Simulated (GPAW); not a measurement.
Al3Pt2:

```
Pt Al
1.0
     4.20714    0.00000    0.00000
    -2.10357    3.64349    0.00000
     0.00000    0.00000    5.18896
Pt Al
2 3
Direct
  0.66667 0.33333 0.83387
  0.33333 0.66667 0.16613
  0.66667 0.33333 0.35317
  0.33333 0.66667 0.64683
  0.00000 0.00000 0.00000
```

The cell comes from a database or a generator and needn't be the stable form of this composition.

- Program: GPAW 26.7.0
- Task: relaxation of cell and atoms
- Functional: PBEsol
- Dispersion: D3
- Potentials or basis: PAW data sets generated in the run's folder for this functional
- Cutoff: 600 eV
- Basis: pw
- k mesh: 5 × 5 × 4
- Occupations: fermi-dirac, width 0.05 eV
- Spin: no spin polarisation

At the start: pressure -3.8 GPa; volume 15.91 Å³/atom.

Where does the relaxation end?

Over 9 steps the energy falls by 4.8 meV/atom and the volume is 15.54 Å³/atom (-2.3 %); space group P-3m1 (No. 164, to 0.05 Å).

Step by step:
| step | energy change (eV) | largest force (eV/Å) | pressure (GPa) | volume (Å³) |
| --- | --- | --- | --- | --- |
| 1 | 0.0000 | 0.0406 | -3.79 | 79.54 |
| 2 | -0.0059 | 0.0341 | -3.29 | 79.28 |
| 3 | -0.0235 | 0.0477 | 0.15 | 77.65 |
| 4 | -0.0237 | 0.0357 | 0.03 | 77.70 |
| 5 | -0.0239 | 0.0182 | -0.08 | 77.75 |
| 6 | -0.0240 | 0.0236 | -0.05 | 77.74 |
| 7 | -0.0241 | 0.0225 | 0.02 | 77.70 |
| 8 | -0.0241 | 0.0206 | 0.07 | 77.68 |
| 9 | -0.0242 | 0.0126 | 0.07 | 77.68 |

Final structure:
```yaml
crystal:
  lattice:
    - [4.18224, 0.00000, 0.00000]
    - [-2.09112, 3.62193, 0.00000]
    - [0.00000, 0.00000, 5.12847]
  atoms:
    - { symbol: Pt, position: [0.66667, 0.33333, 0.83524] }
    - { symbol: Pt, position: [0.33333, 0.66667, 0.16476] }
    - { symbol: Al, position: [0.66667, 0.33333, 0.35335] }
    - { symbol: Al, position: [0.33333, 0.66667, 0.64665] }
    - { symbol: Al, position: [0.00000, 0.00000, 0.00000] }
```

Caveat: the real-space grid changes only in steps as the cell moves; pairwise dispersion overbinds metals, which lowers pressure and volume.

Cost: the PBEsol+D3 cell relaxation behind this (5 atoms in its input) took 3 min on one thread of AMD EPYC 7R13 (Zen 3). The host was shared with other jobs.
